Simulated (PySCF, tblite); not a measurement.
# C₁₃H₁₃P: NMR shifts, part 1 of 2

Aim: compute the NMR shifts of C₁₃H₁₃P (`CP(c1ccccc1)c1ccccc1`).

Computed with tblite 0.8.0 and PySCF 2.14.0 and routines of our own; the level stands in each step. Atoms count from 0.

**The experiment to reproduce.**

From E. Pretsch, P. Bühlmann, M. Badertscher, Structure Determination of Organic Compounds, 4th ed., Springer 2009: $^{31}$P shift of P1 against 85 % H3PO4 (phase not stated) -28 ppm.

The runs below are set against these values where they give the same quantity.

## Step 1: The system as given

27 atoms, charge 0, multiplicity 1; geometry from: force field, distance geometry or constructed start.

## Step 2: Relaxing the molecule with GFN2-xTB

What the job is given:

```
{"job": {"kind": "relax", "xc": "GFN2-xTB", "basis": "xTB"}, "charge": 0, "multiplicity": 1}
C     -0.084800    -2.539600    -0.831400
P     -0.084700    -0.788100    -1.399500
C      1.404600    -0.090800    -0.582400
C      2.542400    -0.855400    -0.334400
C      3.673400    -0.297800     0.275400
C      3.683300     1.051800     0.611500
C      2.572100     1.842600     0.344400
C      1.446200     1.279400    -0.251300
C     -1.441000    -0.111300    -0.388100
C     -1.459400    -0.162800     1.015500
C     -2.527900     0.368400     1.737600
C     -3.600200     0.956700     1.073700
C     -3.604200     1.018500    -0.312700
C     -2.528800     0.486500    -1.046100
H      0.683000    -3.107100    -1.346300
H      0.072100    -2.636500     0.253600
H     -1.049900    -3.003600    -1.067700
H      2.581000    -1.914600    -0.600300
H      4.547800    -0.911600     0.467000
H      4.569000     1.491000     1.080800
H      2.575800     2.901500     0.602500
H      0.590500     1.924200    -0.460200
H     -0.625200    -0.604800     1.566000
H     -2.522400     0.320200     2.824100
H     -4.428400     1.375000     1.639300
H     -4.441200     1.476300    -0.838600
H     -2.554900     0.547800    -2.130500
```

Launch:

```sh
$ OMP_NUM_THREADS=2 python large_run.py task.json out
```

One launch serves the whole session: the jobs run in the order shown.

The log of the run:

```text
step      E/eV     max force
  0   -1005.18739    1.050
  1   -1005.24332    0.393
  2   -1005.26448    0.235
  3   -1005.27344    0.222
  4   -1005.27933    0.142
  5   -1005.28374    0.121
  6   -1005.28781    0.109
  7   -1005.29194    0.153
  8   -1005.29633    0.162
  9   -1005.30013    0.138
 10   -1005.30268    0.131
 11   -1005.30432    0.085
 12   -1005.30565    0.065
 13   -1005.30682    0.074
 14   -1005.30769    0.069
 15   -1005.30834    0.086
 16   -1005.30900    0.081
 17   -1005.30983    0.068
 18   -1005.31069    0.070
 19   -1005.31133    0.055
 20   -1005.31177    0.058
 21   -1005.31216    0.053
 22   -1005.31261    0.055
 23   -1005.31308    0.053
 24   -1005.31352    0.050
 25   -1005.31389    0.049
 26   -1005.31420    0.057
 27   -1005.31451    0.049
 28   -1005.31484    0.037
 29   -1005.31517    0.038
 30   -1005.31549    0.043
 31   -1005.31576    0.049
 32   -1005.31598    0.043
 33   -1005.31615    0.032
 34   -1005.31631    0.031
 35   -1005.31649    0.048
 36   -1005.31671    0.059
 37   -1005.31693    0.054
 38   -1005.31715    0.034
 39   -1005.31734    0.034
 40   -1005.31750    0.030
 41   -1005.31763    0.033
 42   -1005.31774    0.031
 43   -1005.31787    0.031
 44   -1005.31804    0.036
 45   -1005.31824    0.037
 46   -1005.31842    0.029
 47   -1005.31860    0.027
 48   -1005.31880    0.034
 49   -1005.31905    0.041
 50   -1005.31931    0.032
 51   -1005.31949    0.025
 52   -1005.31959    0.021
 53   -1005.31967    0.023
 54   -1005.31977    0.023
 55   -1005.31988    0.025
 56   -1005.31998    0.029
 57   -1005.32007    0.026
 58   -1005.32016    0.030
 59   -1005.32027    0.020
 60   -1005.32038    0.019
```

Relaxation path:

```
step  energy from step 0 (eV)  largest force (eV/Å)
   0                   0.0000                1.0507
   1                  -0.0559                0.3920
   2                  -0.0771                0.2350
   3                  -0.0861                0.2223
   4                  -0.0919                0.1417
   5                  -0.0963                0.1216
   6                  -0.1004                0.1091
   7                  -0.1045                0.1536
   8                  -0.1089                0.1621
  12                  -0.1183                0.0645
  16                  -0.1216                0.0806
  21                  -0.1248                0.0528
  25                  -0.1265                0.0491
  29                  -0.1278                0.0380
  34                  -0.1289                0.0312
  38                  -0.1298                0.0350
  42                  -0.1303                0.0305
  47                  -0.1312                0.0270
  51                  -0.1321                0.0252
  56                  -0.1326                0.0294
  57                  -0.1327                0.0260
  58                  -0.1328                0.0301
  59                  -0.1329                0.0199
  60                  -0.1330                0.0193
```

Distances of close pairs at the start and the end, largest changes first:

```
   bond  before (Å)  after (Å)  change (Å)
C12–C13       1.406      1.384      -0.022
  P1–C8       1.822      1.840      +0.018
  C2–C7       1.410      1.393      -0.017
  C3–C4       1.401      1.384      -0.017
 C8–C13       1.405      1.389      -0.016
  C8–C9       1.405      1.390      -0.014
  C0–P1       1.841      1.856      +0.014
 C5–H19       1.094      1.080      -0.014
```

The next job starts from the end point, and lists it.

## Step 3: Relaxing the molecule at PBE0-D3(BJ)/def2-SVP

What the job is given:

```
{"job": {"xc": "PBE0", "basis": "def2-SVP", "d3": "d3bj", "grid": 1, "kind": "geom"}, "charge": 0, "multiplicity": 1}
C     -0.122628    -2.504291    -0.821120
P     -0.061251    -0.772717    -1.485108
C      1.379862    -0.107274    -0.570697
C      2.514251    -0.869714    -0.316893
C      3.615043    -0.299701     0.298341
C      3.601426     1.037547     0.656782
C      2.484167     1.810553     0.383792
C      1.386040     1.244139    -0.233932
C     -1.398109    -0.077467    -0.429337
C     -1.347392    -0.105763     0.959851
C     -2.398587     0.395245     1.703949
C     -3.506675     0.935495     1.069925
C     -3.559982     0.974160    -0.312830
C     -2.509375     0.468227    -1.058274
H      0.599280    -3.122477    -1.351142
H      0.075083    -2.533296     0.249118
H     -1.119930    -2.895152    -1.019072
H      2.542408    -1.910932    -0.604180
H      4.488340    -0.903705     0.500671
H      4.463519     1.478423     1.136072
H      2.468779     2.857379     0.652544
H      0.517031     1.848973    -0.455213
H     -0.480804    -0.512943     1.462198
H     -2.353514     0.364544     2.783586
H     -4.326850     1.326809     1.654463
H     -4.419360     1.397685    -0.812669
H     -2.542710     0.492107    -2.138841
```

The log of the run:

```text
step   0  E = -843.39975439  max force = 0.008745
step   1  E = -843.40309180  max force = 0.001873
step   2  E = -843.40315794  max force = 0.001017
step   3  E = -843.40319200  max force = 0.001349
step   4  E = -843.40322048  max force = 0.000647
step   5  E = -843.40326409  max force = 0.001514
step   6  E = -843.40333383  max force = 0.001146
step   7  E = -843.40343319  max force = 0.001115
step   8  E = -843.40345676  max force = 0.000803
step   9  E = -843.40346241  max force = 0.001666
step  10  E = -843.40348324  max force = 0.000512
step  11  E = -843.40347417  max force = 0.000138
step  12  E = -843.40347243  max force = 0.000149
step  13  E = -843.40348109  max force = 0.000063
optimisation converged
```

It took 3.7 min on 2 threads of Arm Neoverse V2, shared host; peak memory 1.6 GiB.

The steps of the relaxation:

```
step  energy from step 0 (eV)  largest force component (eV/Å)
   0                   0.0000                          0.4497
   1                  -0.0908                          0.0963
   2                  -0.0926                          0.0523
   3                  -0.0935                          0.0694
   4                  -0.0943                          0.0333
   5                  -0.0955                          0.0779
   6                  -0.0974                          0.0589
   7                  -0.1001                          0.0573
   8                  -0.1007                          0.0413
   9                  -0.1009                          0.0857
  10                  -0.1015                          0.0263
  11                  -0.1012                          0.0071
  12                  -0.1012                          0.0077
  13                  -0.1014                          0.0032
```

Distances of close pairs at the start and the end, largest changes first:

```
   bond  before (Å)  after (Å)  change (Å)
C13–H26       1.081      1.094      +0.013
 C7–H21       1.082      1.094      +0.013
C11–H24       1.081      1.093      +0.012
 C0–H15       1.089      1.101      +0.012
 C9–H22       1.081      1.094      +0.012
 C0–H14       1.088      1.100      +0.012
C12–H25       1.081      1.093      +0.012
  C3–C4       1.384      1.396      +0.012
```

The final coordinates are the input of the step that follows.

```
                         at the end point                value
  point group (found at 0.08 Å tolerance)                   C1
rotational constants (GHz, main isotopes)  1.147, 0.400, 0.347
                        dipole moment (D)                 1.35
```

## Step 4: NMR shifts: GIAO PBE0/pcSseg-2

What the job is given:

```
{"job": {"kind": "nmr", "xc": "PBE0", "basis": "pcSseg-2", "pop": true}, "charge": 0, "multiplicity": 1}
C     -0.143786    -1.914951    -0.394070
P     -0.150632    -0.109069    -0.788217
C      1.309973     0.497179     0.147050
C      2.298211    -0.336953     0.682334
C      3.409879     0.202772     1.331851
C      3.547458     1.581929     1.461465
C      2.569228     2.424198     0.929348
C      1.468277     1.886732     0.271428
C     -1.511694     0.439430     0.330238
C     -1.374692     0.523387     1.722470
C     -2.450886     0.912451     2.515821
C     -3.679260     1.221130     1.929199
C     -3.825760     1.143431     0.545893
C     -2.745131     0.760573    -0.248746
H      0.677562    -2.413974    -0.930146
H     -0.061137    -2.119283     0.684621
H     -1.090180    -2.337586    -0.761682
H      2.208264    -1.422064     0.600425
H      4.171087    -0.464643     1.743678
H      4.415975     2.002576     1.973726
H      2.668867     3.508384     1.023706
H      0.709822     2.554447    -0.148181
H     -0.412288     0.290303     2.186371
H     -2.331028     0.977096     3.600257
H     -4.522067     1.528356     2.553231
H     -4.783153     1.390898     0.080689
H     -2.854638     0.713906    -1.336179
```

Level: GIAO PBE0/pcSseg-2 NMR shielding, non-relativistic, gas phase.

The log of the run:

```text
start: PBE on a coarse grid of 22661 points
cycle   1  E = -843.7577520781  dE =  1.674e+00  |g| = 7.984e-01  |ddm| = 4.142e+00
cycle   2  E = -843.5117892242  dE =  2.460e-01  |g| = 1.240e+00  |ddm| = 2.475e+00
cycle   3  E = -843.9255600464  dE = -4.138e-01  |g| = 1.450e-01  |ddm| = 2.025e+00
cycle   4  E = -843.9289018350  dE = -3.342e-03  |g| = 9.478e-02  |ddm| = 5.238e-01
cycle   5  E = -843.9310330384  dE = -2.131e-03  |g| = 3.638e-02  |ddm| = 1.287e-01
cycle   6  E = -843.9313801559  dE = -3.471e-04  |g| = 1.254e-02  |ddm| = 6.798e-02
cycle   7  E = -843.9314189910  dE = -3.884e-05  |g| = 5.367e-03  |ddm| = 2.111e-02
final grid: 206161 points
cycle   8  E = -844.0209718693  dE = -9.113e-03  |g| = 3.961e-02  |ddm| = 7.125e-01
cycle   9  E = -844.0209089427  dE =  6.293e-05  |g| = 4.036e-02  |ddm| = 9.669e-02
cycle  10  E = -844.0213209104  dE = -4.120e-04  |g| = 1.141e-02  |ddm| = 6.385e-02
cycle  11  E = -844.0213490587  dE = -2.815e-05  |g| = 4.555e-03  |ddm| = 1.654e-02
cycle  12  E = -844.0213534417  dE = -4.383e-06  |g| = 8.416e-04  |ddm| = 6.072e-03
cycle  13  E = -844.0213540196  dE = -5.778e-07  |g| = 4.307e-04  |ddm| = 2.121e-03
cycle  14  E = -844.0213556088  dE = -1.589e-06  |g| = 1.035e-04  |ddm| = 9.061e-04
cycle  15  E = -844.0213560324  dE = -4.236e-07  |g| = 3.556e-05  |ddm| = 1.063e-03
converged SCF energy = -844.0213560324

GIAO shielding tensors (ppm)
atom      isotropic    diamagn.    paramagn.     s11        s22        s33       span
  0 C      166.649     252.074     -85.425    155.905    163.907    180.135     24.229
  1 P      338.106     972.005    -633.899    287.676    347.011    379.630     91.955
  2 C       29.524     260.353    -230.829    -60.778    -23.343    172.692    233.469
  3 C       45.928     257.541    -211.612    -71.538     33.639    175.684    247.222
  4 C       46.459     253.041    -206.582    -68.749     35.140    172.985    241.734
  5 C       47.630     252.537    -204.907    -64.994     33.312    174.572    239.566
  6 C       46.703     253.282    -206.580    -68.155     34.678    173.586    241.741
  7 C       39.755     256.584    -216.828    -75.058     26.035    168.289    243.348
  8 C       27.764     261.112    -233.348    -61.830    -26.381    171.503    233.333
  9 C       39.989     258.350    -218.361    -71.516     18.766    172.718    244.234
 10 C       45.790     254.328    -208.538    -69.734     34.542    172.562    242.297
 11 C       45.670     252.290    -206.620    -68.225     30.459    174.777    243.002
 12 C       47.153     252.542    -205.389    -66.234     35.229    172.466    238.700
 13 C       38.008     256.877    -218.869    -78.976     32.408    160.592    239.569
 14 H       29.685      33.469      -3.785     24.776     27.049     37.229     12.453
 15 H       29.848      35.222      -5.375     26.645     28.347     34.550      7.905
 16 H       29.979      32.833      -2.854     25.078     28.927     35.933     10.855
 17 H       23.488      36.142     -12.654     19.061     20.876     30.526     11.465
 18 H       23.571      29.292      -5.721     20.259     23.348     27.106      6.848
 19 H       23.739      25.942      -2.203     20.597     24.117     26.501      5.904
 20 H       23.759      29.267      -5.508     20.421     23.531     27.324      6.903
 21 H       23.724      36.037     -12.313     19.442     20.859     30.872     11.431
 22 H       24.159      37.044     -12.885     19.160     20.914     32.402     13.242
 23 H       23.865      30.580      -6.716     20.249     23.149     28.195      7.946
 24 H       23.737      25.669      -1.932     20.483     24.056     26.673      6.190
 25 H       23.680      28.015      -4.335     20.320     23.790     26.931      6.611
 26 H       23.129      35.146     -12.016     19.742     20.872     28.774      9.032
```

Run time: 56 s. Hardware: 2 threads of Arm Neoverse V2, shared host; peak memory 1.8 GiB.

The references, computed at this level on geometries of the same kind, shield at (ppm): $^{1}$H TMS 31.25, $^{13}$C TMS 184.1, $^{31}$P H3PO4 296.6. Their shielding less the atom's gives the shift. The references are single molecules in the gas phase, so shifts against H2O, NH3, PH3, H3PO4 or CFCl3 are not on the usual liquid scales and can be off by tens of ppm. Atoms listed in one row are averaged.

```
             atoms                              environment  σ (ppm)  δ (ppm)  measured
            C2, C8              substituted aromatic carbon     28.6    155.5         –
   C3, C7, C9, C13                              aromatic CH     40.9    143.2         –
  C4, C6, C10, C12                              aromatic CH     46.5    137.6         –
           C5, C11                              aromatic CH     46.7    137.5         –
                C0                methyl carbon bonded to P    166.6     17.5         –
H17, H21, H22, H26               hydrogen on an aromatic CH    23.63     7.62         –
H18, H20, H23, H25               hydrogen on an aromatic CH    23.72     7.53         –
          H19, H24               hydrogen on an aromatic CH    23.74     7.51         –
     H14, H15, H16  hydrogen on a methyl carbon bonded to P    29.84     1.41         –
                P1                 phosphorus bonded to 3 C    338.1    -41.5     -28.0
```

Sources of the measured values: E. Pretsch, P. Bühlmann, M. Badertscher, Structure Determination of Organic Compounds, 4th ed., Springer 2009, against 85 % H3PO4.

Charges from the same density, by scheme (e):

```
           atoms  Mulliken    IAO  Hirshfeld  ESP fit
              C0     -0.23  -0.62      -0.17    -0.07
              P1      0.16   0.52       0.16    -0.40
          C2, C8      0.00  -0.20      -0.06     0.24
 C3, C7, C9, C13     -0.06  -0.15      -0.05    -0.08
C4, C6, C10, C12     -0.03  -0.15      -0.05    -0.26
         C5, C11     -0.02  -0.15      -0.05    -0.04
```

Mayer bond orders: C0–P1 0.92, P1–C2 0.87, C2–C3 1.30, C3–C4 1.43, C4–C5 1.43, C5–C6 1.38, C6–C7 1.45, P1–C8 1.01, C8–C9 1.27, C9–C10 1.44, C10–C11 1.40, C11–C12 1.41, C12–C13 1.42, C7–C2 1.37, C13–C8 1.39.

Ring of atoms C2, C3, C4, C5, C6, C7: NICS(0) -7.5, NICS(1) -9.5, NICS(1)zz -28.0 ppm (means of both faces).

(Continued in part 2 of 2.)
